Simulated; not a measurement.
# LiAs (triplet): one geometry, many settings at distance As1–Li2 = 4.571 Å

Aim: run LiAs (triplet) at one geometry under a spread of methods and options, and see what each costs and gives.

Program: an electronic-structure code, Gaussian basis. Level of theory: the settings change from run to run. These are calculated values, not measurements.

70 further runs of the same task are left out: 47 for a known fault of the program, 1 for a mislabelled method, 18 that didn't finish, 4 set aside as unsound or not needed.

## (1) The system

The geometry derives from a PBE0/def2-TZVP stationary point (not a proven minimum). One bond is set to the value named and the two fragments are kept rigid. No spin-orbit coupling is included. The filled d shell of As may be among the frozen orbitals whatever the setting's name suggests; the logs give the count.

2 atoms, charge 0, spin multiplicity 3.

Atoms are counted from 1 here; the program's logs count them from 0.

No contacts short enough for the rule that draws bonds.

## (2) MRCISD+Q(relaxed)(2,3)/cc-pVDZ

in.yaml reads:

```yaml
crystal:
  periodic: [false, false, false]
  atoms:
    - {symbol: As, position_ang: [0.000000, 0.000000, 0.000000]}
    - {symbol: Li, position_ang: [0.000000, 0.000000, 4.571000]}
basis:
  gaussian: {orbitals: cc-pVDZ}
magnetization: {spin_polarized: false, initial_magnetization: 2}
correlation: {method: fic_mrcisd_q_relaxed, electrons: outside_noble_gas, active_space: {window: {electrons: 2, orbitals: 3}}}
scf: {lower_state_search: light}
```

On the command line:

```
$ dft run in.yaml --threads 1 --pin off --events-out ev --progress --plain --max-ram 2393MiB
```

The log of the run (excerpt; [...] marks lines left out):

```text
Functional definition: HF
  name "HF"
  cite "Fock, Z. Phys. 61, 126 (1930) doi:10.1007/BF01340294"
  parent pbe
[...]
459 factors; integrals over basis functions are off by at most 5.0e-4 eV
[...]
mean field -60995.25309952 eV, -2241.5342073398 hartree, gradient 3.7e-6 eV, S^2 2.000000; 13 other end points of the search recorded, 0 dependent functions left out
reference -60995.25309952 eV, -2241.5342073398 hartree; 19, 17 occupied and 22, 24 virtual orbitals, 459 factors
state -60995.25309952 eV, -2241.5342073398 hartree
contracted CI cycle   1: correlation 0.00000000 eV, 0.0000000000 hartree, residual 9.87e0 eV
contracted CI cycle   2: correlation -2.67807487 eV, -0.0984174364 hartree, residual 1.73e0 eV
contracted CI cycle   3: correlation -2.86006900 eV, -0.1051055969 hartree, residual 1.10e0 eV
contracted CI cycle   4: correlation -2.93954598 eV, -0.1080263224 hartree, residual 6.53e-1 eV
contracted CI cycle   5: correlation -2.95909718 eV, -0.1087448155 hartree, residual 2.41e-1 eV
contracted CI cycle   6: correlation -2.96199580 eV, -0.1088513379 hartree, residual 1.21e-1 eV
contracted CI cycle   7: correlation -2.96287219 eV, -0.1088835446 hartree, residual 6.05e-2 eV
contracted CI cycle   8: correlation -2.96303183 eV, -0.1088894114 hartree, residual 2.66e-2 eV
contracted CI cycle   9: correlation -2.96305862 eV, -0.1088903960 hartree, residual 8.83e-3 eV
contracted CI cycle  10: correlation -2.96306225 eV, -0.1088905294 hartree, residual 3.70e-3 eV
[...]
contracted CI cycle   2: correlation -2.17902063 eV, -0.0800775310 hartree, residual 1.40e0 eV
contracted CI cycle   3: correlation -2.26144179 eV, -0.0831064528 hartree, residual 6.31e-1 eV
contracted CI cycle   4: correlation -2.28486792 eV, -0.0839673474 hartree, residual 4.48e-1 eV
contracted CI cycle   5: correlation -2.30836242 eV, -0.0848307544 hartree, residual 4.77e-1 eV
contracted CI cycle   6: correlation -2.32056376 eV, -0.0852791451 hartree, residual 1.91e-1 eV
contracted CI cycle   7: correlation -2.32231779 eV, -0.0853436047 hartree, residual 1.12e-1 eV
contracted CI cycle   8: correlation -2.32300937 eV, -0.0853690198 hartree, residual 7.52e-2 eV
contracted CI cycle   9: correlation -2.32334914 eV, -0.0853815061 hartree, residual 4.02e-2 eV
contracted CI cycle  10: correlation -2.32343881 eV, -0.0853848012 hartree, residual 2.43e-2 eV
contracted CI cycle  11: correlation -2.32348211 eV, -0.0853863926 hartree, residual 1.89e-2 eV
contracted CI cycle  12: correlation -2.32349750 eV, -0.0853869582 hartree, residual 7.37e-3 eV
contracted CI cycle  13: correlation -2.32349959 eV, -0.0853870349 hartree, residual 2.56e-3 eV
contracted CI cycle  14: correlation -2.32349990 eV, -0.0853870465 hartree, residual 1.12e-3 eV
contracted CI cycle  15: correlation -2.32349996 eV, -0.0853870485 hartree, residual 5.04e-4 eV
state -60994.69220739 eV, -2241.5135949342 hartree; corrected -60997.29740608 eV, -2241.6093342202 hartree
state -60995.25309952 eV, -2241.5342073398 hartree; corrected -60999.10603741 eV, -2241.6758001959 hartree
WARN: 1 active orbitals are nearly empty or full. The corrections depend on them more than the energy does, and are more stable in an active space without them
Total energy: -60999.10603741 eV, -2241.6758001959 hartree
```

Wall time 4.8 s (1 thread of Arm Neoverse V1, shared host).

From the report: 2 determinants; active occupations 1.00, 1.00, 0.00. The report marks this result as in doubt.

## (3) CASCI(6,7)/cc-pVDZ

in.yaml reads:

```yaml
crystal:
  periodic: [false, false, false]
  atoms:
    - {symbol: As, position_ang: [0.000000, 0.000000, 0.000000]}
    - {symbol: Li, position_ang: [0.000000, 0.000000, 4.571000]}
basis:
  gaussian: {orbitals: cc-pVDZ}
magnetization: {spin_polarized: false, initial_magnetization: 2}
correlation: {active_space: {window: {electrons: 6, orbitals: 7}, fixed_orbitals: true}}
output: {forces: true}
```

Launched as before.

The log of the run (excerpt; [...] marks lines left out):

```text
Functional definition: HF
  name "HF"
  cite "Fock, Z. Phys. 61, 126 (1930) doi:10.1007/BF01340294"
  parent pbe
[...]
459 factors; integrals over basis functions are off by at most 5.0e-4 eV
[...]
mean field -60995.25309952 eV, -2241.5342073398 hartree, gradient 3.7e-6 eV, S^2 2.000000; 13 other end points of the search recorded, 0 dependent functions left out
reference -60995.25309952 eV, -2241.5342073398 hartree; 19, 17 occupied and 22, 24 virtual orbitals, 459 factors
state -60996.04770632 eV, -2241.5634086012 hartree
[...]
Total energy: -60996.04770632 eV, -2241.5634086012 hartree
Atom 0 at     0.000000     0.000000     0.000000 Å, force     0.000000    -0.000000     0.020047 eV/Å
Atom 1 at     0.000000     0.000000     4.571000 Å, force    -0.000000     0.000000    -0.020047 eV/Å
Dipole moment:    -0.000000     0.000000    -0.025803 e Å
```

It took 2.3 s on 1 thread of Arm Neoverse V1, shared host.

From the report: 296 determinants; active occupations 2.00, 1.46, 1.00, 1.00, 0.54, 0.00, 0.00.

## (4) CISD/cc-pVDZ

in.yaml reads:

```yaml
crystal:
  periodic: [false, false, false]
  atoms:
    - {symbol: As, position_ang: [0.000000, 0.000000, 0.000000]}
    - {symbol: Li, position_ang: [0.000000, 0.000000, 4.571000]}
basis:
  gaussian: {orbitals: cc-pVDZ}
magnetization: {spin_polarized: false, initial_magnetization: 2}
correlation: {active_space: {ras: {orbitals: [8, 2, 22], electrons: 18, max_holes: 2, max_particles: 2}, fixed_orbitals: true}}
accuracy: high
scf: {lower_state_search: off}
```

Launched as before.

The log of the run (excerpt; [...] marks lines left out):

```text
Functional definition: HF
  name "HF"
  cite "Fock, Z. Phys. 61, 126 (1930) doi:10.1007/BF01340294"
  parent pbe
[...]
734 factors; integrals over basis functions are off by at most 4.5e-9 eV
[...]
mean field -60995.25310159 eV, -2241.5342074160 hartree, gradient 4.9e-8 eV, S^2 2.000000; 0 other end points of the search recorded, 0 dependent functions left out
reference -60995.25310159 eV, -2241.5342074160 hartree; 19, 17 occupied and 22, 24 virtual orbitals, 734 factors
state -60998.64834922 eV, -2241.6589804649 hartree
Total energy: -60998.64834922 eV, -2241.6589804649 hartree
Checks for a lower state left out: stability, starts, cluster_reference, orbital_swaps, neighbouring_geometries, increment
```

It took 13 s on 1 thread of Arm Neoverse V1, shared host.

From the report: 66,944 determinants.

## (5) CCSD(T) on UHF/cc-pVDZ

in.yaml reads:

```yaml
crystal:
  periodic: [false, false, false]
  atoms:
    - {symbol: As, position_ang: [0.000000, 0.000000, 0.000000]}
    - {symbol: Li, position_ang: [0.000000, 0.000000, 4.571000]}
basis:
  gaussian: {orbitals: cc-pVDZ, fitting: {mean_field: def2-universal-jkfit}}
magnetization: {spin_polarized: true, initial_magnetization: 2}
correlation: {method: ccsd_t, electrons: valence, diis_vectors: 1}
scf: {lower_state_search: off}
```

Launched as before.

The log of the run (excerpt; [...] marks lines left out):

```text
Functional definition: HF
  name "HF"
  cite "Fock, Z. Phys. 61, 126 (1930) doi:10.1007/BF01340294"
  parent pbe
[...]
317 factors; integrals over basis functions are off by at most 2.2e-1 eV
[...]
mean field -60997.04176570 eV, -2241.5999396095 hartree, gradient 1.3e-6 eV, S^2 2.970183; 0 other end points of the search recorded, 0 dependent functions left out
9 core orbitals not correlated: weight in the atoms' cores, before any rotation towards them, 1.000 or more for the frozen orbitals, at most 0.000 for the correlated occupied ones
reference -60997.04176570 eV, -2241.5999396095 hartree; 10, 8 occupied and 22, 24 virtual orbitals, 317 factors
second order -1.92694774 eV of doubles, -0.00000000 eV of singles
cycle   1  -2.22187740 eV  change   -2.9e-1 eV  update   4.2e-2
[...]
cycle  29  -2.32196522 eV  change   -3.4e-6 eV  update   2.2e-5
perturbative correction -0.03974399 eV, -0.0014605648 hartree
Total energy: -60999.40347491 eV, -2241.6867308224 hartree
Checks for a lower state left out: stability, starts, cluster_reference, orbital_swaps, neighbouring_geometries, increment
```

It took 0.9 s on 1 thread of Arm Neoverse V1, shared host.

From the report: ⟨S²⟩ of the determinant 2.970 (pure triplet: 2.00); correlation -2.3617 eV; T1 0.010; largest double amplitude 0.05. The determinant is far from a pure spin state, so its energy mixes those of several spin states (harmless only where they are near-degenerate, as at dissociation).

## (6) BCCD/6-31G

in.yaml reads:

```yaml
crystal:
  periodic: [false, false, false]
  atoms:
    - {symbol: As, position_ang: [0.000000, 0.000000, 0.000000]}
    - {symbol: Li, position_ang: [0.000000, 0.000000, 4.571000]}
basis:
  gaussian: {orbitals: 6-31G}
magnetization: {spin_polarized: false, initial_magnetization: 2}
hamiltonian: {xc: {name: r2SCAN}}
correlation: {method: bccd, electrons: all}
```

Launched as before.

The log of the run (excerpt; [...] marks lines left out):

```text
Functional definition: r2SCAN
  name "r2SCAN"
  cite "Furness, Kaplan, Ning, Perdew & Sun, J. Phys. Chem. Lett. 11, 8208 (2020) doi:10.1021/acs.jpclett.0c02405"
  cite "Furness, Kaplan, Ning, Perdew & Sun, J. Phys. Chem. Lett. 11, 9248 (2020) doi:10.1021/acs.jpclett.0c03077"
  parent r2scan
[...]
376 factors; integrals over basis functions are off by at most 5.0e-4 eV
[...]
mean field -61032.59654022 eV, -2242.9065534735 hartree, gradient 1.9e-6 eV, S^2 2.000000; 9 other end points of the search recorded, 0 dependent functions left out
unrestricted determinant -60988.64265149 eV, -2241.2912778554 hartree, S^2 2.9686
reference -60986.68872794 eV, -2241.2194724894 hartree; 19, 17 occupied and 19, 21 virtual orbitals, 376 factors
second order -6.84944071 eV of doubles, -0.21818267 eV of singles
cycle   1  -6.52719530 eV  change    3.0e-1 eV  update   1.6e-1
[...]
cycle  27  -7.45860772 eV  change   -3.8e-7 eV  update   2.2e-5
WARN: these amplitudes may be one of several solutions (largest doubles amplitude 0.05, level shift 1.32 eV)
Total energy: -60994.14733566 eV, -2241.4935712675 hartree
```

Run time: 20 s. Hardware: 1 thread of Arm Neoverse V1, shared host.

From the report: correlation -7.4586 eV; largest double amplitude 0.05. The report flags that the cluster equations may have other roots.

## (7) BCCD(T) on ROHF/cc-pVDZ

in.yaml reads:

```yaml
crystal:
  periodic: [false, false, false]
  atoms:
    - {symbol: As, position_ang: [0.000000, 0.000000, 0.000000]}
    - {symbol: Li, position_ang: [0.000000, 0.000000, 4.571000]}
basis:
  gaussian: {orbitals: cc-pVDZ}
magnetization: {spin_polarized: false, initial_magnetization: 2}
correlation: {method: bccd_t, electrons: all, diis_vectors: 12}
scf: {lower_state_search: off}
```

The command is unchanged.

The log of the run (excerpt; [...] marks lines left out):

```text
Functional definition: HF
  name "HF"
  cite "Fock, Z. Phys. 61, 126 (1930) doi:10.1007/BF01340294"
  parent pbe
[...]
459 factors; integrals over basis functions are off by at most 5.0e-4 eV
[...]
mean field -60995.25309952 eV, -2241.5342073398 hartree, gradient 3.7e-6 eV, S^2 2.000000; 0 other end points of the search recorded, 0 dependent functions left out
reference -60995.25309952 eV, -2241.5342073398 hartree; 19, 17 occupied and 22, 24 virtual orbitals, 459 factors
second order -2.94257047 eV of doubles, -0.09527144 eV of singles
cycle   1  -3.48347400 eV  change   -4.4e-1 eV  update   1.8e-1
[...]
cycle  22  -4.32116595 eV  change   -5.9e-6 eV  update   2.4e-5
perturbative correction -0.05506486 eV, -0.0020235964 hartree
Total energy: -60999.62933033 eV, -2241.6950308559 hartree
Checks for a lower state left out: stability, starts, cluster_reference, orbital_swaps, neighbouring_geometries, increment
```

Run time: 4.7 s. Hardware: 1 thread of Arm Neoverse V1, shared host.

From the report: correlation -4.3762 eV; largest double amplitude 0.05.

## (8) NEVPT2(2,3)/cc-pVDZ

in.yaml reads:

```yaml
crystal:
  periodic: [false, false, false]
  atoms:
    - {symbol: As, position_ang: [0.000000, 0.000000, 0.000000]}
    - {symbol: Li, position_ang: [0.000000, 0.000000, 4.571000]}
basis:
  gaussian: {orbitals: cc-pVDZ, point_charges: [{charge: 1.00, position_ang: [4.351, 0.787, -0.731]}]}
magnetization: {spin_polarized: false, initial_magnetization: 2}
correlation: {method: sc_nevpt2, electrons: outside_noble_gas, active_space: {window: {electrons: 2, orbitals: 3}}}
```

The command is unchanged.

The log of the run (excerpt; [...] marks lines left out):

```text
Functional definition: HF
  name "HF"
  cite "Fock, Z. Phys. 61, 126 (1930) doi:10.1007/BF01340294"
  parent pbe
[...]
459 factors; integrals over basis functions are off by at most 5.0e-4 eV
[...]
mean field -60995.94031368 eV, -2241.5594619945 hartree, gradient 3.2e-6 eV, S^2 2.000000; 10 other end points of the search recorded, 0 dependent functions left out
reference -60995.94031368 eV, -2241.5594619945 hartree; 19, 17 occupied and 22, 24 virtual orbitals, 459 factors
state -60995.94031368 eV, -2241.5594619945 hartree
state -60995.94031368 eV, -2241.5594619945 hartree; corrected -60998.15457486 eV, -2241.6408345919 hartree
WARN: 1 active orbitals are nearly empty or full. The corrections depend on them more than the energy does, and are more stable in an active space without them
Total energy: -60998.15457486 eV, -2241.6408345919 hartree
```

Run time: 2.1 s. Hardware: 1 thread of Arm Neoverse V1, shared host.

From the report: 9 determinants; active occupations 1.00, 1.00, 0.00. The report marks this result as in doubt.

## (9) NEVPT2(2,9)/def2-SVP

in.yaml reads:

```yaml
crystal:
  periodic: [false, false, false]
  atoms:
    - {symbol: As, position_ang: [0.000000, 0.000000, 0.000000]}
    - {symbol: Li, position_ang: [0.000000, 0.000000, 4.571000]}
basis:
  gaussian: {orbitals: def2-SVP}
magnetization: {spin_polarized: false, initial_magnetization: 2}
correlation: {method: sc_nevpt2, electrons: outside_noble_gas, active_space: {window: {electrons: 2, orbitals: 9}}}
```

Same command.

The log of the run (excerpt; [...] marks lines left out):

```text
Functional definition: HF
  name "HF"
  cite "Fock, Z. Phys. 61, 126 (1930) doi:10.1007/BF01340294"
  parent pbe
[...]
445 factors; integrals over basis functions are off by at most 1.8e-4 eV
[...]
mean field -60988.25265704 eV, -2241.2769458238 hartree, gradient 1.2e-6 eV, S^2 2.000000; 13 other end points of the search recorded, 0 dependent functions left out
reference -60988.25265704 eV, -2241.2769458238 hartree; 19, 17 occupied and 22, 24 virtual orbitals, 445 factors
state -60988.41329412 eV, -2241.2828491277 hartree
state -60988.41329412 eV, -2241.2828491277 hartree; corrected -60990.49237563 eV, -2241.3592539639 hartree
WARN: 1 active orbitals are nearly empty or full. The corrections depend on them more than the energy does, and are more stable in an active space without them
Total energy: -60990.49237563 eV, -2241.3592539639 hartree
```

Run time: 7.5 s. Hardware: 1 thread of Arm Neoverse V1, shared host.

From the report: 22 determinants; active occupations 1.00, 1.00, 0.00, 0.00, 0.00, 0.00, 0.00, 0.00, 0.00. The report marks this result as in doubt.

## (10) NEVPT2(4,8)/cc-pVDZ

in.yaml reads:

```yaml
crystal:
  periodic: [false, false, false]
  atoms:
    - {symbol: As, position_ang: [0.000000, 0.000000, 0.000000]}
    - {symbol: Li, position_ang: [0.000000, 0.000000, 4.571000]}
basis:
  gaussian: {orbitals: cc-pVDZ}
magnetization: {spin_polarized: false, initial_magnetization: 2}
correlation: {method: sc_nevpt2, electrons: outside_noble_gas, active_space: {window: {electrons: 4, orbitals: 8}, states: [{multiplicity: 3, weights: [1, 1, 0.5]}], root: 0}}
output: {forces: true}
```

Launched as before.

The log of the run (excerpt; [...] marks lines left out):

```text
Functional definition: HF
  name "HF"
  cite "Fock, Z. Phys. 61, 126 (1930) doi:10.1007/BF01340294"
  parent pbe
[...]
740 factors; integrals over basis functions are off by at most 1.6e-7 eV
[...]
mean field -60995.25310147 eV, -2241.5342074115 hartree, gradient 7.7e-6 eV, S^2 2.000000; 15 other end points of the search recorded, 0 dependent functions left out
reference -60995.25310147 eV, -2241.5342074115 hartree; 19, 17 occupied and 22, 24 virtual orbitals, 740 factors
state -60997.22800851 eV, -2241.6067839067 hartree
state -60995.63972628 eV, -2241.5484156112 hartree
state -60995.37946806 eV, -2241.5388512981 hartree
state -60997.22800851 eV, -2241.6067839067 hartree; corrected -60998.62485419 eV, -2241.6581170385 hartree
state -60995.63972628 eV, -2241.5484156112 hartree; corrected -60997.16181050 eV, -2241.6043511745 hartree
state -60995.37946806 eV, -2241.5388512981 hartree; corrected -60996.97171104 eV, -2241.5973651485 hartree
[...]
Total energy: -60998.62485419 eV, -2241.6581170385 hartree
Atom 0 at     0.000000     0.000000     0.000000 Å, force     0.000000     0.000000     0.134445 eV/Å
Atom 1 at     0.000000     0.000000     4.571000 Å, force    -0.000000    -0.000000    -0.134445 eV/Å
Dipole moment:    -0.000000     0.005073     0.179077 e Å
```

Wall time 19 s (1 thread of Arm Neoverse V1, shared host).

From the report: 784 determinants; active occupations (of the averaged states) 1.24, 0.99, 0.97, 0.61, 0.17, 0.00, 0.00, 0.00.

## (11) The runs in one table

Where basis and cores are those of an earlier FCI/cc-pVDZ run (-60999.0034 eV), and the state is the same kind, the miss against it is given. † marks a result that the program doubts.

```
                                          level         correlated  functions  energy (eV)  from FCI (meV)   time
               MRCISD+Q(relaxed)(2,3)/cc-pVDZ †  outside noble gas         41  -60999.1060          -102.6  4.8 s
                             CASCI(6,7)/cc-pVDZ                            41  -60996.0477          2955.7  2.3 s
                                   CISD/cc-pVDZ            valence         41  -60998.6483                   13 s
                         CCSD(T) on UHF/cc-pVDZ            valence         41  -60999.4035                  0.9 s
              BCCD/6-31G (on r2SCAN orbitals) †                all         38  -60994.1473                   20 s
                        BCCD(T) on ROHF/cc-pVDZ                all         41  -60999.6293                  4.7 s
  NEVPT2(2,3)/cc-pVDZ (beside a point charge) †  outside noble gas         41  -60998.1546                  2.1 s
                         NEVPT2(2,9)/def2-SVP †  outside noble gas         41  -60990.4924                  7.5 s
NEVPT2(4,8)/cc-pVDZ (lowest root of an average)  outside noble gas         41  -60998.6249                   19 s
```

## (12) Summary of results

| quantity | value |
| --- | --- |
| runs | 9 |
| quickest | CCSD(T) on UHF/cc-pVDZ, 0.9 s |
| slowest | BCCD/6-31G (on r2SCAN orbitals) †, 20 s |

Total energies in different bases, with other cores or another treatment of relativity can't be set against each other. BCCD/6-31G (on r2SCAN orbitals) † took 22 times as long as CCSD(T) on UHF/cc-pVDZ; the jobs differ in more than the method. Hartree-Fock, CASSCF and CASCI lack dynamic correlation by design.
